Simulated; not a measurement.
# SnGe2Te3: from a guess to a relaxed structure, part 3 of 3

Aim: relax a trial structure of SnGe2Te3 and see where it ends.

DFT PBE, scalar-relativistic, plane waves, PAW. The steps go on from the part before.

**5. Relaxing again on a mesh for the new cell**

File input.yaml:

```yaml
crystal:
  lattice:
    - [4.3179221063, 0.0, 0.0]
    - [-2.1589610531, 3.7394302357, 0.0]
    - [0.0, 0.0, 11.1122154196]
  atoms:
    - { symbol: Sn, position: [0.6666666667, 0.3333333333, 0.671054818] }
    - { symbol: Ge, position: [0.0, 0.0, 0.0117454131] }
    - { symbol: Ge, position: [0.3333333333, 0.6666666667, 0.3297884382] }
    - { symbol: Te, position: [0.0, 0.0, 0.4591972121] }
    - { symbol: Te, position: [0.6666666667, 0.3333333333, 0.1412903418] }
    - { symbol: Te, position: [0.3333333333, 0.6666666667, 0.8239236968] }
basis:
  ecutwfc: 420
kpoints:
  mp_grid: { grid: [12, 12, 4] }
hamiltonian:
  xc: pbe
scf:
  occupations: { method: gaussian, width: 0.02 }
output:
  forces: true
  stress: true
  eigenvalues: true
relax:
  adjacent_minimum: "off"
  f_tol: 0.01
  max_steps: 80
  cell: { stress_tol: 0.05 }
```

Run with:

```console
dft run input.yaml --threads 1 --pin off --max-ram 2560MiB --backend cpu --events-out ev --progress --plain --runs-dir out
```

Log:

```text
Warning: RAYON_NUM_THREADS=1 ignored (pool sized by the plan → 1); use --threads N
Engine: dft, x86_64-unknown-linux-gnu
Pseudopotentials: kind: paw
Pseudopotential: Sn, paw, valence charge 14, recommended cutoff 420 eV (normal), Sn.paw
Pseudopotential: Ge, paw, valence charge 14, recommended cutoff 420 eV (normal), Ge.paw
Pseudopotential: Te, paw, valence charge 16, recommended cutoff 420 eV (normal), Te.paw
Functional definition: PBE
  parameter kappa = 0.804
  parameter beta = 0.06672455060314922
  exchange = pbe_x(kappa = kappa, mu = beta*pi^2/3)
  correlation = pbe_c(beta = beta)
Crystal: 6 atoms, lattice volume = 179.424 Å³
Basis set: ecut = 420 eV, 3511 PW (Γ), exchange–correlation on 60×60×150 points (8 copies of the dense FFT grid, shifted against one another)
Bands: 54, of which v1, the nominal top of the filled ones, is band 45 counted from 1 (44 counted from 0)
Symmetry: 6 space group operations
Space group: P3m1 (ITA 156), of the structure as read, at distance tolerance 5.6e-5 Å
k-points: 69 of 576 (time reversal used)
Non-local potential: Sn, projectors of the file, l = 0: 2, l = 1: 2, l = 2: 2, l = 3: 2
Non-local potential: Ge, projectors of the file, l = 0: 2, l = 1: 2, l = 2: 3, l = 3: 1
Non-local potential: Te, projectors of the file, l = 0: 2, l = 1: 2, l = 2: 2, l = 3: 2
PAW form: soft (Blöchl's): semilocal exchange-correlation on the pseudo side does not see the compensation charge
PAW one-centre angular grid: Sn, 590 points (default); XC on 64 Gauss nodes
PAW one-centre angular grid: Ge, 590 points (default); XC on 64 Gauss nodes
PAW one-centre angular grid: Te, 590 points (default); XC on 64 Gauss nodes
Initial density: superposition of atomic densities (neutral atoms: chi_scale 0, normalization atom), corrected by the library's trained network
Initial wavefunctions: pseudopotential atomic-orbital guess
Functional: x = pbe(κ = 0.804, μ = 0.2195149727645171), c = pbe(β = 0.06672455060314922)
SCF iter   1: F=—  HF=-35554.936113 eV  |F-HF|=—  |Δ(HF+E_count)|=         —  Δρ=1.52e-3  dr2=1.06e-2  ethr=1.77e-3  ⟨swp⟩=6.8  Hψ=14450  notcnv=0
preconditioner: auto → Resta (q_TF=auto, 2.432 Å⁻¹)  ε∞=4.5  [insulator: Δε(μ)=0.515 eV  Ē_g=8.063 eV  σ=0.020 eV  W_gap=1.00  n_scr=50 (ndim 8)  ℏωp=15.2 eV  f_vac=0.010  D(μ)=0.00/eV (n_scr^D=0)  ε∞_Penn≈4.5]
SCF iter   2: F=—  HF=-35554.931518 eV  |F-HF|=—  |Δ(HF+E_count)|=   4.59e-3  Δρ=7.37e-4  dr2=1.30e-3  ethr=1.18e-5  ⟨swp⟩=3.6  Hψ=8562  notcnv=0  defer=204
SCF iter   3: F=—  HF=-35554.931508 eV  |F-HF|=—  |Δ(HF+E_count)|=   1.05e-5  Δρ=3.56e-4  dr2=2.59e-4  ethr=1.45e-6  ⟨swp⟩=2.0  Hψ=4227  notcnv=0  defer=204
SCF iter   4: F=—  HF=-35554.931593 eV  |F-HF|=—  |Δ(HF+E_count)|=   8.55e-5  Δρ=8.77e-5  dr2=1.71e-5  ethr=2.88e-7  ⟨swp⟩=2.0  Hψ=5208  notcnv=0  defer=204
SCF iter   5: F=—  HF=-35554.931496 eV  |F-HF|=—  |Δ(HF+E_count)|=   9.77e-5  Δρ=3.29e-5  dr2=3.01e-6  ethr=1.90e-8  ⟨swp⟩=2.2  Hψ=6209  notcnv=0  defer=204
SCF iter   6: F=—  HF=-35554.931497 eV  |F-HF|=—  |Δ(HF+E_count)|=   1.65e-6  Δρ=1.12e-5  dr2=5.02e-7  ethr=3.35e-9  ⟨swp⟩=2.0  Hψ=5247  notcnv=0  defer=204
SCF iter   7: F=—  HF=-35554.931497 eV  |F-HF|=—  |Δ(HF+E_count)|=   1.53e-7  Δρ=5.32e-6  dr2=1.88e-7  ethr=1.11e-10  ⟨swp⟩=10.4  Hψ=17147  notcnv=0
SCF iter   8: F=-35554.931497 eV  HF=-35554.931497 eV  |F-HF|=5.14e-9  |Δ(HF+E_count)|=   4.60e-8  Δρ=2.12e-6  dr2=1.16e-8  ethr=1.11e-10  ⟨swp⟩=4.3  Hψ=11394  notcnv=0
SCF 1 converged in 8 iterations: F = -35554.931497 eV  dr2 = 1.16e-8
relax step   1: F+E_penalty+E_count = -35554.93149735 eV  Δ(F+E_penalty+E_count) = +0.000e0 eV  max|allowed force component| = 5.366e-2 eV/Å  Δτ_max = 0.0000 Å  P = +0.048 GPa  Ω = 179.424 Å³  (8 SCF iters, dr2 threshold 1.00e-7 eV, accepted)
Crystal: 6 atoms, lattice volume = 179.416 Å³
Basis set: ecut = 420 eV, 3499 PW (Γ), exchange–correlation on 60×60×150 points (8 copies of the dense FFT grid, shifted against one another)
Initial density: handed on by an earlier stage of this run
Initial wavefunctions: those handed on with the density
iter 1 solved again at ethr=4.35e-7 eV; its pass at ethr=3.10e-3 eV (dr2=3.91e-4 eV) is discarded
SCF iter   1: F=—  HF=-35554.932838 eV  |F-HF|=—  |Δ(HF+E_count)|=         —  Δρ=4.05e-4  dr2=4.18e-4  ethr=4.35e-7  ⟨swp⟩=2.8  Hψ=17083  notcnv=0
preconditioner: auto → Resta (q_TF=auto, 2.432 Å⁻¹)  ε∞=4.6  [insulator: Δε(μ)=0.507 eV  Ē_g=8.057 eV  σ=0.020 eV  W_gap=1.00  n_scr=50 (ndim 8)  ℏωp=15.2 eV  f_vac=0.011  D(μ)=0.00/eV (n_scr^D=0)  ε∞_Penn≈4.6]
SCF iter   2: F=—  HF=-35554.932762 eV  |F-HF|=—  |Δ(HF+E_count)|=   7.59e-5  Δρ=2.19e-4  dr2=1.01e-4  ethr=4.35e-7  ⟨swp⟩=2.0  Hψ=4080  notcnv=0
SCF iter   3: F=—  HF=-35554.932630 eV  |F-HF|=—  |Δ(HF+E_count)|=   1.32e-4  Δρ=5.31e-5  dr2=6.63e-6  ethr=1.13e-7  ⟨swp⟩=2.0  Hψ=5652  notcnv=0
SCF iter   4: F=—  HF=-35554.932629 eV  |F-HF|=—  |Δ(HF+E_count)|=   1.31e-6  Δρ=1.90e-5  dr2=1.12e-6  ethr=7.37e-9  ⟨swp⟩=2.0  Hψ=5796  notcnv=0
SCF iter   5: F=—  HF=-35554.932629 eV  |F-HF|=—  |Δ(HF+E_count)|=   8.53e-9  Δρ=6.76e-6  dr2=2.07e-7  ethr=1.25e-9  ⟨swp⟩=2.0  Hψ=5795  notcnv=0
SCF iter   6: F=-35554.932629 eV  HF=-35554.932629 eV  |F-HF|=1.76e-9  |Δ(HF+E_count)|=   3.94e-8  Δρ=3.12e-6  dr2=3.30e-8  ethr=2.00e-10  ⟨swp⟩=5.3  Hψ=12678  notcnv=0
SCF 2 converged in 6 iterations: F = -35554.932629 eV  dr2 = 3.30e-8
relax step   2: F+E_penalty+E_count = -35554.93262856 eV  Δ(F+E_penalty+E_count) = -1.131e-3 eV  max|allowed force component| = 8.537e-3 eV/Å  Δτ_max = 0.0091 Å  P = -0.082 GPa  Ω = 179.416 Å³  energy of the carried Pulay correction = +1.319e-6 eV  (6 SCF iters, dr2 threshold 1.80e-7 eV, accepted)
Crystal: 6 atoms, lattice volume = 179.057 Å³
iter 1 solved again at ethr=3.30e-8 eV; its pass at ethr=3.10e-3 eV (dr2=2.97e-5 eV) is discarded
SCF iter   1: F=—  HF=-35554.933145 eV  |F-HF|=—  |Δ(HF+E_count)|=         —  Δρ=9.45e-5  dr2=1.97e-5  ethr=3.30e-8  ⟨swp⟩=3.0  Hψ=18008  notcnv=0
preconditioner: auto → Resta (q_TF=auto, 2.433 Å⁻¹)  ε∞=4.6  [insulator: Δε(μ)=0.509 eV  Ē_g=8.064 eV  σ=0.020 eV  W_gap=1.00  n_scr=50 (ndim 8)  ℏωp=15.2 eV  f_vac=0.010  D(μ)=0.00/eV (n_scr^D=0)  ε∞_Penn≈4.6]
SCF iter   2: F=—  HF=-35554.933125 eV  |F-HF|=—  |Δ(HF+E_count)|=   2.06e-5  Δρ=5.49e-5  dr2=4.65e-6  ethr=2.19e-8  ⟨swp⟩=1.3  Hψ=3770  notcnv=0
SCF iter   3: F=—  HF=-35554.933125 eV  |F-HF|=—  |Δ(HF+E_count)|=   3.54e-7  Δρ=2.12e-5  dr2=1.55e-6  ethr=5.17e-9  ⟨swp⟩=2.0  Hψ=4504  notcnv=0
SCF iter   4: F=-35554.933125 eV  HF=-35554.933125 eV  |F-HF|=2.78e-8  |Δ(HF+E_count)|=   6.07e-8  Δρ=3.93e-6  dr2=6.26e-8  ethr=1.09e-10  ⟨swp⟩=4.9  Hψ=15773  notcnv=0
SCF 3 converged in 4 iterations: F = -35554.933125 eV  dr2 = 6.26e-8
relax step   3: F+E_penalty+E_count = -35554.93312499 eV  Δ(F+E_penalty+E_count) = -4.964e-4 eV  max|allowed force component| = 7.299e-3 eV/Å  Δτ_max = 0.0031 Å  P = -0.029 GPa  Ω = 179.057 Å³  energy of the carried Pulay correction = +5.815e-5 eV  (4 SCF iters, dr2 threshold 9.83e-8 eV, accepted)
Crystal: 6 atoms, lattice volume = 178.501 Å³
iter 1 solved again at ethr=1.62e-7 eV; its pass at ethr=3.10e-3 eV (dr2=1.46e-4 eV) is discarded
SCF iter   1: F=—  HF=-35554.933733 eV  |F-HF|=—  |Δ(HF+E_count)|=         —  Δρ=2.58e-4  dr2=1.10e-4  ethr=1.62e-7  ⟨swp⟩=3.0  Hψ=18295  notcnv=0
preconditioner: auto → Resta (q_TF=auto, 2.434 Å⁻¹)  ε∞=4.6  [insulator: Δε(μ)=0.515 eV  Ē_g=8.073 eV  σ=0.020 eV  W_gap=1.00  n_scr=50 (ndim 8)  ℏωp=15.2 eV  f_vac=0.010  D(μ)=0.00/eV (n_scr^D=0)  ε∞_Penn≈4.6]
SCF iter   2: F=—  HF=-35554.933726 eV  |F-HF|=—  |Δ(HF+E_count)|=   6.58e-6  Δρ=1.49e-4  dr2=3.31e-5  ethr=1.23e-7  ⟨swp⟩=1.0  Hψ=3726  notcnv=0
SCF iter   3: F=—  HF=-35554.933697 eV  |F-HF|=—  |Δ(HF+E_count)|=   2.89e-5  Δρ=3.58e-5  dr2=9.30e-6  ethr=3.68e-8  ⟨swp⟩=2.0  Hψ=4885  notcnv=0
SCF iter   4: F=—  HF=-35554.933599 eV  |F-HF|=—  |Δ(HF+E_count)|=   9.81e-5  Δρ=9.81e-6  dr2=3.39e-7  ethr=1.03e-8  ⟨swp⟩=2.1  Hψ=4666  notcnv=0
SCF iter   5: F=—  HF=-35554.933599 eV  |F-HF|=—  |Δ(HF+E_count)|=   7.00e-8  Δρ=3.46e-6  dr2=3.22e-8  ethr=3.76e-10  ⟨swp⟩=2.1  Hψ=5535  notcnv=0
SCF iter   6: F=-35554.933599 eV  HF=-35554.933599 eV  |F-HF|=2.53e-9  |Δ(HF+E_count)|=   1.03e-8  Δρ=1.32e-6  dr2=6.87e-9  ethr=3.11e-11  ⟨swp⟩=5.7  Hψ=13622  notcnv=0
SCF 4 converged in 6 iterations: F = -35554.933599 eV  dr2 = 6.87e-9
relax step   4: F+E_penalty+E_count = -35554.93359946 eV  Δ(F+E_penalty+E_count) = -4.745e-4 eV  max|allowed force component| = 6.943e-3 eV/Å  Δτ_max = 0.0061 Å  P = +0.015 GPa  Ω = 178.501 Å³  energy of the carried Pulay correction = +1.464e-4 eV  (6 SCF iters, dr2 threshold 2.80e-8 eV, accepted)
Initial wavefunctions: pseudopotential atomic-orbital guess (no wavefunctions were taken with the density)
iter 1 solved again at ethr=1.40e-7 eV; its pass at ethr=3.10e-3 eV (dr2=1.26e-4 eV) is discarded
SCF iter   1: F=—  HF=-35554.933590 eV  |F-HF|=—  |Δ(HF+E_count)|=         —  Δρ=4.87e-6  dr2=1.35e-8  ethr=1.40e-7  ⟨swp⟩=3.8  Hψ=24173  notcnv=0
eigensolver tolerance schedule: the retry pair's looser diagonalisation over-reported the residual by 9324.00 of it (diagonalisation noise at 0.72 of the residual, at the tolerance the schedule requests for it); recorded, not acted on — ethr = c·dr2/N_el stays at c = 1.0e-1
SCF iter   2: F=—  HF=-35554.933462 eV  |F-HF|=—  |Δ(HF+E_count)|=   1.28e-4  Δρ=2.79e-6  dr2=4.73e-9  ethr=1.50e-11  ⟨swp⟩=3.6  Hψ=9294  notcnv=0
SCF iter   3: F=—  HF=-35554.933462 eV  |F-HF|=—  |Δ(HF+E_count)|=   6.56e-9  Δρ=7.89e-7  dr2=8.26e-10  ethr=5.25e-12  ⟨swp⟩=2.5  Hψ=6735  notcnv=0
SCF iter   4: F=—  HF=-35554.933462 eV  |F-HF|=—  |Δ(HF+E_count)|=  5.53e-10  Δρ=2.25e-7  dr2=1.43e-10  ethr=1.00e-12  ⟨swp⟩=2.0  Hψ=5796  notcnv=0
SCF iter   5: F=-35554.933462 eV  HF=-35554.933462 eV  |F-HF|=2.91e-11  |Δ(HF+E_count)|=  5.82e-11  Δρ=1.18e-7  dr2=4.50e-11  ethr=1.00e-12  ⟨swp⟩=4.4  Hψ=12377  notcnv=0
SCF 5 converged in 5 iterations: F = -35554.933462 eV  dr2 = 4.50e-11
relax step   5: F+E_penalty+E_count = -35554.93346152 eV  Δ(F+E_penalty+E_count) = +1.379e-4 eV  max|allowed force component| = 6.931e-3 eV/Å  Δτ_max = 0.0000 Å  P = +0.015 GPa  Ω = 178.501 Å³  stress off target by 1.56e-2 GPa  SCF on the basis re-selected at this cell (its energy is not comparable with the rows above)  (5 SCF iters)
basis re-selected at this cell: Δ(F+E_penalty+E_count) = +1.379e-4 eV, ΔP = +0.000 GPa vs the last step (what re-selecting the basis moved, of the pressure what is left beyond the Pulay correction that the steps carried, after the strain that the cell walked since its last selection, with what the two solves' SCF thresholds leave and, on support functions, any second-order correction that the steps lacked; it is no measure of the basis error at this ecutwfc). This SCF's stress stands 1.56e-2 GPa from its target on what of the cell is left free (relax.cell.stress_tol is 5.00e-2 GPa) and its largest allowed force component is 6.93e-3 eV/Å (relax.f_tol is 1.00e-2 eV/Å): within both
SCF converged after 5 iterations
Free energy (F): -35554.933462 eV
Harris-Foulkes:  -35554.933462 eV  (|F-HF|=2.91e-11)
Internal energy: -35554.933462 eV  (E = F + TS)
E sigma→0 (E₀):  -35554.933462 eV
Fermi energy:    8.902565 eV
--- Per-component energies (eV) ---
  E_band       = -1190.947899
  E_kinetic    = 943.172061
  E_local      = -9545.953372  (includes V_loc(G=0)·N_el)
  E_nonlocal   = -136.330285
  E_hartree    = 5090.313749
  E_xc         = -905.466980
  E_vxc        = -535.342628  (∫ρ·V_xc dr)
  E_paw        = -22149.744098  (= ΣΔE_a)
  E_vpaw       = -2097.121074  (= ΣTr[D̂ρ^β])
  E_aug_tail   = 0.000092  (compensation charges beyond the density's cutoff)
  E_ewald      = -8850.924628
  E_smearing   = -0.000000  (= −TS)
  E_closure    = -0.000000  (closes the sum)
  Σ components = -35554.933462   (vs F -35554.933462, Δ=0.00e0)
--- Forces (eV/Å), atoms counted from 1 ---
  atom   1  Sn     0.00000000     0.00000000    -0.00658064
  atom   2  Ge     0.00000000     0.00000000     0.00000404
  atom   3  Ge     0.00000000     0.00000000    -0.00424481
  atom   4  Te     0.00000000    -0.00000000     0.00693044
  atom   5  Te    -0.00000000    -0.00000000     0.00267080
  atom   6  Te     0.00000000    -0.00000000     0.00121962
  max |Σ_I F_I| component: 5.38e-7 eV/Å
--- Stress (GPa, compression-positive) ---
        0.014931      -0.000000      -0.000000
       -0.000000       0.014931       0.000000
       -0.000000       0.000000       0.015595
  P = ⅓ Tr σ = 0.0152 GPa (0.152 kbar)
--- Band table (eV; the first three rows and the last of 69) ---
  k-point 0: bands = ["-28.1367", "-28.1367", "-28.1323", "-28.1323", "-28.1243", "-28.1243", "-28.1194", "-28.1153", "-28.1153", "-28.1090", "-28.0692", "-28.0692", "-28.0689", "-28.0622", "-28.0622", "-16.1586", "-16.1586", "-16.1518", "-16.1518", "-16.1501", "-16.1396", "-16.1396", "-16.1328", "-16.1328", "-16.1312", "-12.8716", "-12.8716", "-12.8518", "-12.8518", "-12.8493", "-3.9930", "-3.2582", "-3.0280", "1.0558", "1.3598", "3.7739", "6.8877", "6.9741", "6.9741", "7.1189", "7.1189", "7.3342", "7.3342", "7.8687", "8.4798", "9.8348", "9.8348", "10.1481", "10.2607", "10.2607", "10.3062", "11.6490", "12.0439", "12.0439"]
  k-point 1: bands = ["-28.1367", "-28.1367", "-28.1323", "-28.1323", "-28.1243", "-28.1243", "-28.1194", "-28.1153", "-28.1153", "-28.1090", "-28.0692", "-28.0692", "-28.0689", "-28.0622", "-28.0622", "-16.1586", "-16.1586", "-16.1518", "-16.1518", "-16.1501", "-16.1396", "-16.1396", "-16.1328", "-16.1328", "-16.1312", "-12.8716", "-12.8716", "-12.8518", "-12.8518", "-12.8493", "-3.9485", "-3.4620", "-2.8353", "0.6119", "1.9825", "3.4890", "6.9759", "6.9759", "7.0309", "7.1018", "7.1018", "7.3585", "7.3585", "7.8101", "8.4938", "9.6261", "9.6261", "9.8957", "10.6292", "10.6292", "10.6599", "11.5191", "11.8062", "11.8062"]
  k-point 2: bands = ["-28.1367", "-28.1367", "-28.1323", "-28.1323", "-28.1243", "-28.1243", "-28.1194", "-28.1153", "-28.1153", "-28.1090", "-28.0692", "-28.0692", "-28.0689", "-28.0622", "-28.0622", "-16.1586", "-16.1586", "-16.1518", "-16.1518", "-16.1501", "-16.1396", "-16.1396", "-16.1328", "-16.1328", "-16.1312", "-12.8716", "-12.8716", "-12.8518", "-12.8518", "-12.8493", "-3.8773", "-3.6179", "-2.7150", "0.3905", "2.6482", "2.9428", "6.9781", "6.9781", "7.0868", "7.0868", "7.1930", "7.3806", "7.3806", "7.7266", "8.5083", "9.5048", "9.5048", "9.7735", "10.9845", "11.1132", "11.1132", "11.2881", "11.3695", "11.3695"]
  k-point 68: bands = ["-28.1360", "-28.1358", "-28.1315", "-28.1314", "-28.1247", "-28.1247", "-28.1186", "-28.1156", "-28.1156", "-28.1081", "-28.0695", "-28.0695", "-28.0680", "-28.0614", "-28.0613", "-16.1596", "-16.1578", "-16.1523", "-16.1521", "-16.1487", "-16.1406", "-16.1389", "-16.1332", "-16.1331", "-16.1297", "-12.8734", "-12.8664", "-12.8550", "-12.8545", "-12.8420", "-2.2135", "-2.2094", "-2.1517", "0.3260", "0.3394", "1.4731", "4.3660", "4.4331", "4.6252", "5.0997", "5.1842", "5.2507", "7.7142", "7.8256", "7.8796", "9.6271", "9.7315", "9.8156", "12.7808", "12.8811", "13.0976", "13.3007", "13.4390", "13.5136"]
--- Relaxed structure (4 steps of the walk, 4 accepted, 1 SCFs on fresh bases) ---
  F+E_penalty+E_count = -35554.93346152 eV   max|allowed force component| = 6.931e-3 eV/Å   (the final SCF, on the basis selected at the relaxed cell)
  cell:  # Å, volume = 178.5012 Å³
    - [4.318226636976131, -2.88693825549521e-11, 7.215289972120527e-19]
    - [-2.159113318463063, 3.7396939669344067, 5.2819588508793005e-19]
    - [1.8568620394514937e-18, 2.6416642805237094e-18, 11.053494169703619]
  atoms:
    - { symbol: Sn, position: [0.6666666666666667, 0.33333333333333337, 0.6698226427138545] }
    - { symbol: Ge, position: [2.1239628103910088e-19, 1.9156525848859234e-19, 0.010331561132788051] }
    - { symbol: Ge, position: [0.33333333333333326, 0.6666666666666666, 0.32852513395746313] }
    - { symbol: Te, position: [-1.9590954211163107e-19, -1.7669547645275148e-19, 0.46050131728562294] }
    - { symbol: Te, position: [0.6666666666666667, 0.33333333333333337, 0.14239209245578174] }
    - { symbol: Te, position: [0.33333333333333326, 0.6666666666666666, 0.8254271724544896] }
```

Wall time 12 min (1 thread of AMD EPYC (Zen 3), shared host); peak memory 0.77 GiB.

Relaxation path:

| step | E - E(step 1) (eV/cell) | largest force component (eV/Å) | pressure (GPa) | volume (Å³) |
| --- | --- | --- | --- | --- |
| 1 | 0.0000 | 0.0537 | 0.05 | 179.42 |
| 2 | -0.0011 | 0.0085 | -0.08 | 179.42 |
| 3 | -0.0016 | 0.0073 | -0.03 | 179.06 |
| 4 | -0.0021 | 0.0069 | 0.02 | 178.50 |
| 5 | -0.0020 | 0.0069 | 0.02 | 178.50 |

Step 1 is the start. Step 5 repeats the geometry before it on a plane-wave basis chosen anew for that cell, so its energy need not be comparable with the rows above.

|  | before | after | change |
| --- | --- | --- | --- |
| a (Å) | 4.318 | 4.318 | 0.0 % |
| b (Å) | 4.318 | 4.318 | 0.0 % |
| c (Å) | 11.112 | 11.053 | -0.5 % |
| volume (Å³/atom) | 29.90 | 29.75 | -0.5 % |
| shortest distance (Å) | 2.878 | 2.889 | +0.4 % |
| space group (0.01 Å) | P3m1 | P3m1 | same |

Forces and stress were held to the start's 6 operations: a distortion of lower symmetry was not tested.

**6. Variant: ecutwfc 600 eV, ecutrho_ratio 12, lower_state_search standard**

File input.yaml:

```yaml
crystal:
  lattice:
    - [4.318226637, 0.0, 0.0]
    - [-2.1591133185, 3.7396939669, 0.0]
    - [0.0, 0.0, 11.0534941697]
  atoms:
    - { symbol: Sn, position: [0.6666666667, 0.3333333333, 0.6698226427] }
    - { symbol: Ge, position: [0.0, 0.0, 0.0103315611] }
    - { symbol: Ge, position: [0.3333333333, 0.6666666667, 0.328525134] }
    - { symbol: Te, position: [0.0, 0.0, 0.4605013173] }
    - { symbol: Te, position: [0.6666666667, 0.3333333333, 0.1423920925] }
    - { symbol: Te, position: [0.3333333333, 0.6666666667, 0.8254271725] }
basis:
  ecutwfc: "600 eV"
  ecutrho_ratio: 12
kpoints:
  mp_grid: { grid: [12, 12, 4] }
hamiltonian:
  xc: pbe
scf:
  occupations: { method: gaussian, width: 0.02 }
  lower_state_search: standard
output:
  forces: true
  eigenvalues: true
  stress: true
```

Run with:

```console
dft run input.yaml --threads 1 --pin off --max-ram 2560MiB --backend cpu --events-out ev --progress --plain --runs-dir out
```

Log (excerpt; [...] marks lines left out):

```text
Warning: RAYON_NUM_THREADS=1 ignored (pool sized by the plan → 1); use --threads N
[...]
[... 5 set-up lines as earlier in the session ...]
[...]
Crystal: 6 atoms, lattice volume = 178.501 Å³
[...]
  atom   3  Ge     0.00000000     0.00000000    -0.00413357
  atom   4  Te     0.00000000     0.00000000     0.00684310
  atom   5  Te     0.00000000     0.00000000     0.00258019
  atom   6  Te    -0.00000000     0.00000000     0.00062420
[...]
--- Stress (GPa, compression-positive) ---
        0.011264      -0.000000       0.000000
        0.000000       0.011264       0.000000
        0.000000       0.000000       0.012192
  P = ⅓ Tr σ = 0.0116 GPa (0.116 kbar)
--- Band table (eV; the first three rows and the last of 69) ---
[...]
```

Run time: 4.1 min. Hardware: 1 thread of AMD EPYC (Zen 3), shared host; peak memory 1.4 GiB.

```
    run     ending  energy change  pressure (GPa)  gap (eV)  force (eV/Å)  cycles     time
 step 5  converged              0             0.0      0.52          0.01       -   12 min
variant  converged  -1.0 meV/atom             0.0      0.52          0.01       8  4.1 min
```

Changing the cutoff, numerical grids and search for lower states moves the energy by -1.0 meV/atom.

**7. Summary of results**

This closing draws on all 3 parts. Changes of volume or cell count from the first structure of part 1.

```
                              quantity                                                                        value
symmetry at the end (tolerance 0.02 Å)                                                   space group P3m1 (No. 156)
                     conventional cell  a = 4.318 Å, b = 4.318 Å, c = 11.053 Å, α = 90.00°, β = 90.00°, γ = 120.00°
                                volume                                                                29.75 Å³/atom
     energy over the elements, grey Sn                                                                -0.15 eV/atom
                       gap on the mesh                                                                      0.52 eV
```

In words: The space group P3m1 (No. 156) is kept, and the volume per atom grows by 4.8 % from the first guess. A negative formation energy is needed for stability but isn't enough; other structures and compounds were not set against it here. No finished test with a distortion of lower symmetry is shown, so the end may be a saddle point. Spin-orbit coupling is left out, which matters for the bands of Te.
